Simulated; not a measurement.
# CH₅AlF₃N: a spread of methods and bases

Aim: run CH₅AlF₃N under a spread of inputs, and see what each costs and gives.

Program: an electronic-structure code, Gaussian basis. Level of theory: the settings change from run to run. These are calculated values, not measurements.

## (1) The relaxed structure

The geometry comes from an earlier relaxation with PBE0-D4 in a triple-zeta def2 set; it is a stationary point, not always the lowest conformer.

SMILES `C[NH2+][Al-]([F])([F])[F]`, 11 atoms, charge 0, spin multiplicity 1.

Atoms are counted from 1 here; the program's logs count them from 0.

Bond lengths: C1–N2 1.477 Å, C1–H7 1.091 Å, C1–H8 1.089 Å, C1–H9 1.089 Å, N2–Al3 1.983 Å, N2–H10 1.016 Å, N2–H11 1.016 Å, Al3–F4 1.659 Å, Al3–F5 1.657 Å, Al3–F6 1.659 Å. Angles: N2–C1–H7 111.7°, N2–C1–H8 108.5°, N2–C1–H9 108.5°, H7–C1–H8 109.8°, H7–C1–H9 109.8°, H8–C1–H9 108.5°, C1–N2–Al3 112.9°, C1–N2–H10 110.2°, C1–N2–H11 110.2°, Al3–N2–H10 108.6°, Al3–N2–H11 108.5°, H10–N2–H11 106.1°, N2–Al3–F4 100.6°, N2–Al3–F5 101.2°, N2–Al3–F6 100.6°, F4–Al3–F5 116.7°, F4–Al3–F6 116.2°, F5–Al3–F6 116.7°.

## (2) HF/def2-TZVP

Options: high accuracy.

Contents of in.yaml:

```yaml
crystal:
  periodic: [false, false, false]
  atoms:
    - {symbol: C, position_ang: [-0.016884, -1.100681, 0.845500]}
    - {symbol: N, position_ang: [0.633127, -0.270144, -0.188982]}
    - {symbol: Al, position_ang: [-0.451842, 1.307510, -0.706057]}
    - {symbol: F, position_ang: [-1.826442, 0.564361, -1.261876]}
    - {symbol: F, position_ang: [0.525883, 2.012281, -1.842875]}
    - {symbol: F, position_ang: [-0.577840, 2.084127, 0.753994]}
    - {symbol: H, position_ang: [0.595363, -1.962206, 1.114938]}
    - {symbol: H, position_ang: [-0.979254, -1.438035, 0.463929]}
    - {symbol: H, position_ang: [-0.191357, -0.483467, 1.725353]}
    - {symbol: H, position_ang: [1.539473, 0.053496, 0.138163]}
    - {symbol: H, position_ang: [0.815172, -0.824243, -1.021488]}
basis:
  gaussian: {orbitals: def2-TZVP}
hamiltonian: {xc: {name: HF}}
accuracy: high
output: {forces: true}
```

Started as:

```console
$ dft run in.yaml --threads 4 --pin off --events-out ev --progress --plain --max-ram 10444MiB
```

The program printed:

```text
Functional definition: HF
  name "HF"
  cite "Fock, Z. Phys. 61, 126 (1930) doi:10.1007/BF01340294"
  parent pbe
  exchange = exact_x
  correlation = 0
3971 factors; integrals over basis functions are off by at most 1.7e-8 eV
mean field evaluation 1: about -17299.7479 eV, gradient 5.4e1 eV
mean field evaluation 2: about -17299.8982 eV, gradient 5.4e1 eV
mean field evaluation 4: about -17304.7707 eV, gradient 3.1e0 eV
mean field evaluation 8: about -17304.8186 eV, gradient 2.5e-1 eV
mean field -17304.81883025 eV, -635.9403623842 hartree, gradient 8.4e-8 eV, S^2 0.000000; 0 other end points of the search recorded, 0 dependent functions left out
the calculation of the forces begins
reference -17304.81883025 eV, -635.9403623842 hartree; 29, 29 occupied and 193, 193 virtual orbitals, 3971 factors
Total energy: -17304.81883025 eV, -635.9403623842 hartree
Atom 0 at    -0.016884    -1.100681     0.845500 Å, force    -0.218367    -0.168290     0.264106 eV/Å
Atom 1 at     0.633127    -0.270144    -0.188982 Å, force     0.595393    -0.117005    -0.283545 eV/Å
Atom 2 at    -0.451842     1.307510    -0.706057 Å, force    -0.092276     0.168450    -0.069295 eV/Å
Atom 3 at    -1.826442     0.564361    -1.261876 Å, force     0.466153     0.308049     0.178319 eV/Å
Atom 4 at     0.525883     2.012281    -1.842875 Å, force    -0.371503    -0.216491     0.393053 eV/Å
Atom 5 at    -0.577840     2.084127     0.753994 Å, force     0.022429    -0.231974    -0.538541 eV/Å
Atom 6 at     0.595363    -1.962206     1.114938 Å, force    -0.165637     0.273627    -0.103544 eV/Å
Atom 7 at    -0.979254    -1.438035     0.463929 Å, force     0.317582     0.070999     0.118055 eV/Å
Atom 8 at    -0.191357    -0.483467     1.725353 Å, force     0.081950    -0.214754    -0.259287 eV/Å
Atom 9 at     1.539473     0.053496     0.138163 Å, force    -0.538057    -0.202954    -0.201852 eV/Å
Atom 10 at     0.815172    -0.824243    -1.021488 Å, force    -0.097666     0.330343     0.502532 eV/Å
Dipole moment:     0.693329    -1.111202     0.408456 e Å
```

It took 12 s on 4 threads of Arm Neoverse V1, shared host; peak memory 1.3 GiB.

Largest force 0.670 eV/Å, dipole 6.59 D.

## (3) PBE0-DH/aug-cc-pVDZ

This run has charge +1, multiplicity 2.

Changes to in.yaml since step 2:

```diff
@@ -15,5 +15,5 @@
 basis:
-  gaussian: {orbitals: def2-TZVP}
-hamiltonian: {xc: {name: HF}}
-accuracy: high
-output: {forces: true}
+  gaussian: {orbitals: aug-cc-pVDZ}
+total_charge: 1
+magnetization: {spin_polarized: true, initial_magnetization: 1}
+hamiltonian: {xc: {name: PBE0-DH}}
```

The command is unchanged.

The program printed:

```text
Functional definition: PBE0-DH
  name "PBE0-DH"
  cite "Brémond & Adamo, J. Chem. Phys. 135, 024106 (2011) doi:10.1063/1.3604569"
  cite "Perdew, Burke & Ernzerhof, Phys. Rev. Lett. 77, 3865 (1996) doi:10.1103/PhysRevLett.77.3865"
  parameter a = 1/2
  parameter c = 1/8
  exchange = (1 - a)*pbe_x + a*exact_x
  correlation = (1 - c)*pbe_c + c*(mp2_os + mp2_ss)
1785 factors; integrals over basis functions are off by at most 7.4e-4 eV
mean field evaluation 1: about -17319.3657 eV, gradient 6.2e1 eV
mean field evaluation 2: about -17319.4523 eV, gradient 6.2e1 eV
mean field evaluation 4: about -17330.8355 eV, gradient 1.8e1 eV
mean field evaluation 8: about -17332.5519 eV, gradient 1.0e0 eV
mean field evaluation 16: about -17332.6093 eV, gradient 5.4e-2 eV
mean field evaluation 32: about -17332.6094 eV, gradient 9.5e-5 eV
mean field evaluation 64: about -17332.3377 eV, gradient 1.4e0 eV
mean field evaluation 96: about -17332.5401 eV, gradient 1.2e0 eV
mean field -17332.60939622 eV, -636.9616468463 hartree, gradient 9.5e-6 eV, S^2 0.761551; 8 other end points of the search recorded, 0 dependent functions left out
10 core orbitals not correlated: weight in the atoms' cores, before any rotation towards them, 1.000 or more for the frozen orbitals, at most 0.000 for the correlated occupied ones
reference -17332.60942516 eV, -636.9616479100 hartree; 19, 18 occupied and 158, 159 virtual orbitals, 1785 factors
second order -34.28236376 eV of doubles, -0.00000000 eV of singles
Total energy: -17336.89472063 eV, -637.1191296139 hartree
```

Run time: 30 s. Hardware: 4 threads of Arm Neoverse V1, shared host; peak memory 0.87 GiB.

⟨S²⟩ 0.762.

## (4) B97M-V/pcseg-2

Options: multiplicity 3.

Changes to in.yaml since step 3:

```diff
@@ -15,5 +15,4 @@
 basis:
-  gaussian: {orbitals: aug-cc-pVDZ}
-total_charge: 1
-magnetization: {spin_polarized: true, initial_magnetization: 1}
-hamiltonian: {xc: {name: PBE0-DH}}
+  gaussian: {orbitals: pcseg-2}
+magnetization: {spin_polarized: true, initial_magnetization: 2}
+hamiltonian: {xc: {name: B97M-V}}
```

The command is unchanged.

The program printed:

```text
Functional definition: B97M-V
  name "B97M-V"
  cite "Mardirossian & Head-Gordon, J. Chem. Phys. 142, 074111 (2015) doi:10.1063/1.4907719"
  cite "Becke, J. Chem. Phys. 107, 8554 (1997) doi:10.1063/1.475007"
  cite "Vydrov & Van Voorhis, J. Chem. Phys. 133, 244103 (2010) doi:10.1063/1.3521275"
  # Of w^i u^j: cxij and so on, Table III.
  parameter cx00 = 1.000
  parameter cx01 = 1.308
  parameter cx02 = 1.901
  parameter cx10 = 0.416
  parameter cx11 = 3.070
  parameter css00 = 1.000
  parameter css02 = -1.855
  parameter css10 = -5.668
  parameter css32 = -20.497
  parameter css42 = -20.364
  parameter cos00 = 1.000
  parameter cos01 = 1.573
  parameter cos03 = -6.298
  parameter cos10 = 2.535
  parameter cos32 = -6.427
  parameter b = 6.0
  parameter c = 0.01
  gx(w, u) = cx00 + cx01*u + cx02*u^2 + (cx10 + cx11*u)*w
  gss(w, u) = css00 + css02*u^2 + css10*w + (css32*w^3 + css42*w^4)*u^2
  gos(w, u) = cos00 + cos01*u + cos03*u^3 + cos10*w + cos32*w^3*u^2
  exchange = spin_sum(e_x_unif_s*gx(b97_w, b97_u_x))
  correlation = spin_sum(e_c_pw_mod_same_spin*gss(b97_w, b97_u_same))
      + integral(e_c_pw_mod_opposite_spin*gos(b97_w_opposite, b97_u_opposite)) + vv10(b, c)
1297 factors; their error is unknown
mean field evaluation 1: about -17340.5338 eV, gradient 5.8e1 eV
mean field evaluation 2: about -17303.8048 eV, gradient 9.6e1 eV
mean field evaluation 4: about -17351.1093 eV, gradient 3.0e1 eV
mean field evaluation 8: about -17355.6589 eV, gradient 7.2e0 eV
mean field evaluation 16: about -17355.8442 eV, gradient 4.2e-2 eV
mean field evaluation 32: about -17355.8442 eV, gradient 6.3e-5 eV
mean field evaluation 64: about -17352.0741 eV, gradient 1.9e1 eV
mean field evaluation 96: about -17353.6505 eV, gradient 3.4e0 eV
mean field -17355.84419783 eV, -637.8155100566 hartree, gradient 7.4e-6 eV, S^2 2.002745; 10 other end points of the search recorded, 0 dependent functions left out
reference -17355.84428897 eV, -637.8155134058 hartree; 30, 28 occupied and 224, 226 virtual orbitals, 1297 factors
Total energy: -17355.84428897 eV, -637.8155134058 hartree
```

It took 87 s on 4 threads of Arm Neoverse V1, shared host; peak memory 1.2 GiB.

⟨S²⟩ 2.003.

## (5) HF/cc-pVTZ

Options: unrestricted orbitals, atoms shaken by 0.03 Å, relativity set to scalar.

Contents of in.yaml:

```yaml
crystal:
  periodic: [false, false, false]
  atoms:
    - {symbol: C, position_ang: [0.021790, -1.152134, 0.818210]}
    - {symbol: N, position_ang: [0.626060, -0.259223, -0.191576]}
    - {symbol: Al, position_ang: [-0.449090, 1.265214, -0.685758]}
    - {symbol: F, position_ang: [-1.804639, 0.577573, -1.302204]}
    - {symbol: F, position_ang: [0.552092, 2.016772, -1.857835]}
    - {symbol: F, position_ang: [-0.623759, 2.048889, 0.822083]}
    - {symbol: H, position_ang: [0.648126, -1.981965, 1.133159]}
    - {symbol: H, position_ang: [-0.975468, -1.487947, 0.461788]}
    - {symbol: H, position_ang: [-0.187599, -0.435638, 1.751524]}
    - {symbol: H, position_ang: [1.526199, 0.040545, 0.139751]}
    - {symbol: H, position_ang: [0.799031, -0.848239, -0.987334]}
basis:
  gaussian: {orbitals: cc-pVTZ}
magnetization: {spin_polarized: true, initial_magnetization: 0}
hamiltonian: {xc: {name: HF}, pseudopotentials: {relativity: scalar}}
output: {forces: true}
```

Launched as before.

The program printed:

```text
Functional definition: HF
  name "HF"
  cite "Fock, Z. Phys. 61, 126 (1930) doi:10.1007/BF01340294"
  parent pbe
  exchange = exact_x
  correlation = 0
1633 factors; their error is unknown
mean field evaluation 1: about -17317.3064 eV, gradient 3.7e1 eV
mean field evaluation 2: about -17320.6783 eV, gradient 2.4e1 eV
mean field evaluation 4: about -17322.0821 eV, gradient 5.7e-1 eV
mean field evaluation 8: about -17322.2655 eV, gradient 3.2e-1 eV
mean field -17322.26564343 eV, -636.5815209426 hartree, gradient 1.2e-5 eV, S^2 0.000000; 0 other end points of the search recorded, 0 dependent functions left out
the calculation of the forces begins
reference -17322.26564343 eV, -636.5815209426 hartree; 29, 29 occupied and 225, 225 virtual orbitals, 1633 factors
Total energy: -17322.26564343 eV, -636.5815209426 hartree
Relativity: scalar
Atom 0 at     0.021790    -1.152134     0.818210 Å, force    -1.944752     2.284115     2.813961 eV/Å
Atom 1 at     0.626060    -0.259223    -0.191576 Å, force     0.552685    -1.515833    -0.011537 eV/Å
Atom 2 at    -0.449090     1.265214    -0.685758 Å, force     0.618721     1.915576    -0.046376 eV/Å
Atom 3 at    -1.804639     0.577573    -1.302204 Å, force    -0.167165    -0.117227    -0.000838 eV/Å
Atom 4 at     0.552092     2.016772    -1.857835 Å, force    -0.931512    -0.707534     1.260182 eV/Å
Atom 5 at    -0.623759     2.048889     0.822083 Å, force     0.215522    -0.686099    -1.385076 eV/Å
Atom 6 at     0.648126    -1.981965     1.133159 Å, force    -0.056692     0.266009    -0.360056 eV/Å
Atom 7 at    -0.975468    -1.487947     0.461788 Å, force     1.126658     0.150762     0.249048 eV/Å
Atom 8 at    -0.187599    -0.435638     1.751524 Å, force     0.488371    -2.143529    -2.101892 eV/Å
Atom 9 at     1.526199     0.040545     0.139751 Å, force    -0.090304     0.064477    -0.142766 eV/Å
Atom 10 at     0.799031    -0.848239    -0.987334 Å, force     0.188470     0.489284    -0.274650 eV/Å
Dipole moment:     0.705999    -1.225407     0.439901 e Å
```

Run time: 4.9 s. Hardware: 4 threads of Arm Neoverse V1, shared host; peak memory 0.9 GiB.

Largest force 4.113 eV/Å, dipole 7.11 D, ⟨S²⟩ 0.000.

(Part 1 of 2 ends here.)
